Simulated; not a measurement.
# TiO: a line through an energy map, part 2 of 2

One line of a two-coordinate grid on TiO (P-62m, No. 189; 6 atoms in the cell): c/a of the conventional cell at fixed volume is varied, at shift of O4 along [1 1 0] = −0.118 Å.

DFT PBE+U, scalar-relativistic, plane waves, PAW.

## Step 7: Point (−0.118 Å, 0.575)

Input file input.yaml:

```yaml
crystal:
  lattice:
    - [5.0644955631, 0.0, 0.0]
    - [-2.5322477816, 4.385981815, 0.0]
    - [0.0, 0.0, 2.9100625866]
  atoms:
    - { symbol: Ti, position: [0.6666666667, 0.3333333333, 0.5] }
    - { symbol: Ti, position: [0.3333333333, 0.6666666667, 0.5] }
    - { symbol: Ti, position: [0.0, 0.0, 0.0] }
    - { symbol: O, position: [0.5860195003, 0.5860195003, 0.0] }
    - { symbol: O, position: [0.4139804997, 0.0, 0.0] }
    - { symbol: O, position: [0.0, 0.4139804997, 0.0] }
basis:
  ecutwfc: 520.0
kpoints:
  mp_grid: { grid: [9, 9, 14] }
hamiltonian:
  xc: pbe
  pseudopotentials: { kind: paw, paw: { folder: soft_1 } }
  hubbard: { sites: [{ species: Ti, l: d, u_eff: 4.0 }] }
scf:
  occupations: { method: gaussian, width: 0.15 }
output:
  forces: true
  stress: true
  eigenvalues: true
```

Launch:

```
$ dft run input.yaml --threads 4 --pin off --max-ram 8192MiB --backend cpu --events-out ev --progress --plain --runs-dir out
```

The log of the run (excerpt; [...] marks lines left out):

```text
[...]
SCF converged after 11 iterations
Free energy (F): -9197.598888 eV
[...]
E sigma→0 (E₀):  -9197.595252 eV
Entropy (-TS):   -0.007272 eV (-1.212 meV/atom)
Fermi energy:    15.441377 eV
[...]
--- Forces (eV/Å), atoms counted from 1 ---
  atom   1  Ti    -0.00000000     0.00000000     0.00000000
  atom   2  Ti    -0.00000000    -0.00000000     0.00000000
  atom   3  Ti     0.00000000     0.00000000     0.00000000
  atom   4  O      0.56528442     0.97910133     0.00000000
  atom   5  O     -1.13056884    -0.00000000    -0.00000000
  atom   6  O      0.56528442    -0.97910133     0.00000000
[...]
--- Stress (GPa, compression-positive) ---
       -2.355367       0.000000      -0.000000
        0.000000      -2.355367       0.000000
       -0.000000      -0.000000      -0.128178
  P = ⅓ Tr σ = -1.6130 GPa (-16.130 kbar)
--- Band table (eV; the first three rows and the last of 96) ---
[...]
Occupation matrices written to <dir>
```

Run time: 11 s. Hardware: 4 threads of Arm Neoverse V1, shared host; peak memory 0.66 GiB.

Energy on the map's scale: 37 meV/atom.

## Step 8: The run at (−0.118 Å, 0.586)

input.yaml, as its differences from that of step 7:

```diff
@@ -2,5 +2,5 @@
   lattice:
-    - [5.0644955631, 0.0, 0.0]
-    - [-2.5322477816, 4.385981815, 0.0]
-    - [0.0, 0.0, 2.9100625866]
+    - [5.0311546377, 0.0, 0.0]
+    - [-2.5155773189, 4.3571077266, 0.0]
+    - [0.0, 0.0, 2.9487597331]
   atoms:
```

Launch:

```
$ dft run input.yaml --threads 4 --pin off --max-ram 8192MiB --backend cpu --events-out ev --progress --plain --runs-dir out
```

The log of the run (excerpt; [...] marks lines left out):

```text
[...]
SCF converged after 11 iterations
Free energy (F): -9197.599261 eV
[...]
E sigma→0 (E₀):  -9197.596016 eV
Entropy (-TS):   -0.006490 eV (-1.082 meV/atom)
Fermi energy:    15.385481 eV
[...]
--- Forces (eV/Å), atoms counted from 1 ---
  atom   1  Ti    -0.00000000     0.00000000     0.00000000
  atom   2  Ti     0.00000000    -0.00000000     0.00000000
  atom   3  Ti    -0.00000000     0.00000000     0.00000000
  atom   4  O      0.55996639     0.96989024     0.00000000
  atom   5  O     -1.11993278    -0.00000000     0.00000000
  atom   6  O      0.55996639    -0.96989024     0.00000000
[...]
--- Stress (GPa, compression-positive) ---
       -1.179215       0.000000      -0.000000
        0.000000      -1.179215       0.000000
        0.000000       0.000000      -3.248805
  P = ⅓ Tr σ = -1.8691 GPa (-18.691 kbar)
--- Band table (eV; the first three rows and the last of 96) ---
[...]
Occupation matrices written to <dir>
```

Run time: 11 s. Hardware: 4 threads of Arm Neoverse V1, shared host; peak memory 0.66 GiB.

On the map this point reads 37 meV/atom.

## Step 9: Grid point (−0.118 Å, 0.598)

input.yaml, as its differences from that of step 8:

```diff
@@ -2,5 +2,5 @@
   lattice:
-    - [5.0311546377, 0.0, 0.0]
-    - [-2.5155773189, 4.3571077266, 0.0]
-    - [0.0, 0.0, 2.9487597331]
+    - [4.9986728035, 0.0, 0.0]
+    - [-2.4993364018, 4.328977633, 0.0]
+    - [0.0, 0.0, 2.9872068673]
   atoms:
```

Launch:

```
$ dft run input.yaml --threads 4 --pin off --max-ram 8192MiB --backend cpu --events-out ev --progress --plain --runs-dir out
```

The log of the run (excerpt; [...] marks lines left out):

```text
[...]
SCF converged after 11 iterations
Free energy (F): -9197.577419 eV
[...]
E sigma→0 (E₀):  -9197.575171 eV
Entropy (-TS):   -0.004495 eV (-0.749 meV/atom)
Fermi energy:    15.323003 eV
[...]
--- Forces (eV/Å), atoms counted from 1 ---
  atom   1  Ti     0.00000000     0.00000000     0.00000000
  atom   2  Ti     0.00000000     0.00000000     0.00000000
  atom   3  Ti    -0.00000000     0.00000000     0.00000000
  atom   4  O      0.55421379     0.95992645     0.00000000
  atom   5  O     -1.10842758    -0.00000000     0.00000000
  atom   6  O      0.55421379    -0.95992645     0.00000000
[...]
--- Stress (GPa, compression-positive) ---
        0.058543       0.000000       0.000000
        0.000000       0.058543       0.000000
        0.000000       0.000000      -6.254842
  P = ⅓ Tr σ = -2.0459 GPa (-20.459 kbar)
--- Band table (eV; the first three rows and the last of 96) ---
[...]
Occupation matrices written to <dir>
```

It took 11 s on 4 threads of Arm Neoverse V1, shared host; peak memory 0.66 GiB.

Energy on the map's scale: 41 meV/atom.

## Step 10: Grid point (−0.118 Å, 0.609)

input.yaml, as its differences from that of step 9:

```diff
@@ -2,5 +2,5 @@
   lattice:
-    - [4.9986728035, 0.0, 0.0]
-    - [-2.4993364018, 4.328977633, 0.0]
-    - [0.0, 0.0, 2.9872068673]
+    - [4.9670138766, 0.0, 0.0]
+    - [-2.4835069383, 4.3015601981, 0.0]
+    - [0.0, 0.0, 3.0254081522]
   atoms:
```

Launch:

```
$ dft run input.yaml --threads 4 --pin off --max-ram 8192MiB --backend cpu --events-out ev --progress --plain --runs-dir out
```

The log of the run (excerpt; [...] marks lines left out):

```text
Warning: RAYON_NUM_THREADS=4 ignored (pool sized by the plan → 4); use --threads N
Ti: projections on atomic orbitals take those of the free atom [Ne] 3s2 3p6 3d2 4s2, of charge +0.00 (hamiltonian.pseudopotentials.projection_atoms); the dataset's partial waves leave at most 4.5e-7 of an orbital's norm unspanned inside its sphere
O: projections on atomic orbitals take those of the free atom [He] 2s2 2p4, of charge +0.00 (hamiltonian.pseudopotentials.projection_atoms); the dataset's partial waves leave at most 1.9e-8 of an orbital's norm unspanned inside its sphere
[...]
[... 4 set-up lines as earlier in the session ...]
[...]
Crystal: 6 atoms, lattice volume = 64.641 Å³
[...]
SCF iter  11: F=-9197.533999 eV  HF=-9197.533999 eV  |F-HF|=6.76e-9  |Δ(HF+E_count)|=  7.51e-10  Δρ=4.71e-6  dr2=1.07e-8  ethr=1.85e-10  ⟨swp⟩=9.3  Hψ=12814  notcnv=0
[...]
SCF converged after 11 iterations
Free energy (F): -9197.533999 eV
[...]
E sigma→0 (E₀):  -9197.532584 eV
Entropy (-TS):   -0.002831 eV (-0.472 meV/atom)
Fermi energy:    15.254638 eV
[...]
--- Forces (eV/Å), atoms counted from 1 ---
  atom   1  Ti    -0.00000000    -0.00000000     0.00000000
  atom   2  Ti     0.00000000     0.00000000     0.00000000
  atom   3  Ti    -0.00000000    -0.00000000     0.00000000
  atom   4  O      0.54861239     0.95022453     0.00000000
  atom   5  O     -1.09722478     0.00000000     0.00000000
  atom   6  O      0.54861239    -0.95022453     0.00000000
[...]
--- Stress (GPa, compression-positive) ---
        1.403710      -0.000000       0.000000
        0.000000       1.403710       0.000000
        0.000000       0.000000      -9.248818
  P = ⅓ Tr σ = -2.1471 GPa (-21.471 kbar)
--- Band table (eV; the first three rows and the last of 96) ---
[...]
Occupation matrices written to <dir>
```

It took 11 s on 4 threads of Arm Neoverse V1, shared host; peak memory 0.66 GiB.

On the map this point reads 48 meV/atom.

## Step 11: Point (−0.118 Å, 0.621)

input.yaml, as its differences from that of step 10:

```diff
@@ -2,5 +2,5 @@
   lattice:
-    - [4.9670138766, 0.0, 0.0]
-    - [-2.4835069383, 4.3015601981, 0.0]
-    - [0.0, 0.0, 3.0254081522]
+    - [4.936142053, 0.0, 0.0]
+    - [-2.4680710265, 4.2748244146, 0.0]
+    - [0.0, 0.0, 3.0633697581]
   atoms:
```

Launch:

```
$ dft run input.yaml --threads 4 --pin off --max-ram 8192MiB --backend cpu --events-out ev --progress --plain --runs-dir out
```

The log of the run (excerpt; [...] marks lines left out):

```text
Warning: RAYON_NUM_THREADS=4 ignored (pool sized by the plan → 4); use --threads N
Ti: projections on atomic orbitals take those of the free atom [Ne] 3s2 3p6 3d2 4s2, of charge +0.00 (hamiltonian.pseudopotentials.projection_atoms); the dataset's partial waves leave at most 4.5e-7 of an orbital's norm unspanned inside its sphere
O: projections on atomic orbitals take those of the free atom [He] 2s2 2p4, of charge +0.00 (hamiltonian.pseudopotentials.projection_atoms); the dataset's partial waves leave at most 1.9e-8 of an orbital's norm unspanned inside its sphere
[...]
[... 4 set-up lines as earlier in the session ...]
[...]
Crystal: 6 atoms, lattice volume = 64.641 Å³
[...]
SCF iter  11: F=-9197.469425 eV  HF=-9197.469425 eV  |F-HF|=3.00e-8  |Δ(HF+E_count)|=   5.90e-9  Δρ=7.98e-6  dr2=4.72e-8  ethr=1.85e-10  ⟨swp⟩=10.1  Hψ=13174  notcnv=0
[...]
SCF converged after 11 iterations
Free energy (F): -9197.469425 eV
[...]
E sigma→0 (E₀):  -9197.468370 eV
Entropy (-TS):   -0.002110 eV (-0.352 meV/atom)
Fermi energy:    15.197401 eV
[...]
--- Forces (eV/Å), atoms counted from 1 ---
  atom   1  Ti    -0.00000000    -0.00000000     0.00000000
  atom   2  Ti     0.00000000     0.00000000     0.00000000
  atom   3  Ti    -0.00000000     0.00000000     0.00000000
  atom   4  O      0.54253361     0.93969577     0.00000000
  atom   5  O     -1.08506722     0.00000000     0.00000000
  atom   6  O      0.54253361    -0.93969577     0.00000000
[...]
--- Stress (GPa, compression-positive) ---
        2.840935      -0.000000       0.000000
        0.000000       2.840935       0.000000
        0.000000       0.000000     -12.190959
  P = ⅓ Tr σ = -2.1697 GPa (-21.697 kbar)
--- Band table (eV; the first three rows and the last of 96) ---
[...]
Occupation matrices written to <dir>
```

It took 11 s on 4 threads of Arm Neoverse V1, shared host; peak memory 0.66 GiB.

Energy on the map's scale: 59 meV/atom.

## Step 12: Results

What follows sums up all 2 parts.

| c/a of the conventional cell at fixed volume | step | energy (meV/atom) | slope (meV/atom per unit) | pressure (GPa) | largest force on an atom (eV/Å) |
| --- | --- | --- | --- | --- | --- |
| 0.529 | 3 | 83 | −1921 | 0.65 | 1.118 |
| 0.540 | 4 | 64 | −1428 | −0.12 | 1.129 |
| 0.552 | 6 | 50 | −965 | −0.76 | 1.136 |
| 0.563 | – | 41 | −545 | −1.25 | 1.137 |
| 0.575 | 7 | 37 | −174 | −1.61 | 1.131 |
| 0.586 | 8 | 37 | 158 | −1.87 | 1.120 |
| 0.598 | 9 | 41 | 474 | −2.05 | 1.108 |
| 0.609 | 10 | 48 | 784 | −2.15 | 1.097 |
| 0.621 | 11 | 59 | 1086 | −2.17 | 1.085 |

Energies count from the relaxed crystal. Rows without a step come from runs not printed here or follow by symmetry. Slopes come from the forces (and the stress, where the cell changes), not from differences of energies.

```
                                                                         run        outcome
step 5, run with scf.algorithm direct_min, ecutwfc left out (against step 4)  +2.8 meV/atom
```

**Reading.** The lowest point of the line is at 0.586, 37 meV/atom from the zero. A fit to energies and slopes at the lowest point and its two neighbours puts the minimum at 0.5805, with a curvature of about 29000 meV/atom per (unit)². The highest point computed, at 0.529, lies 46 meV/atom above the lowest. This is one cut through a surface in two coordinates; the map's lowest point lies off it. The final runs have no spin polarisation, so no magnetic state was tried and one may lie lower.
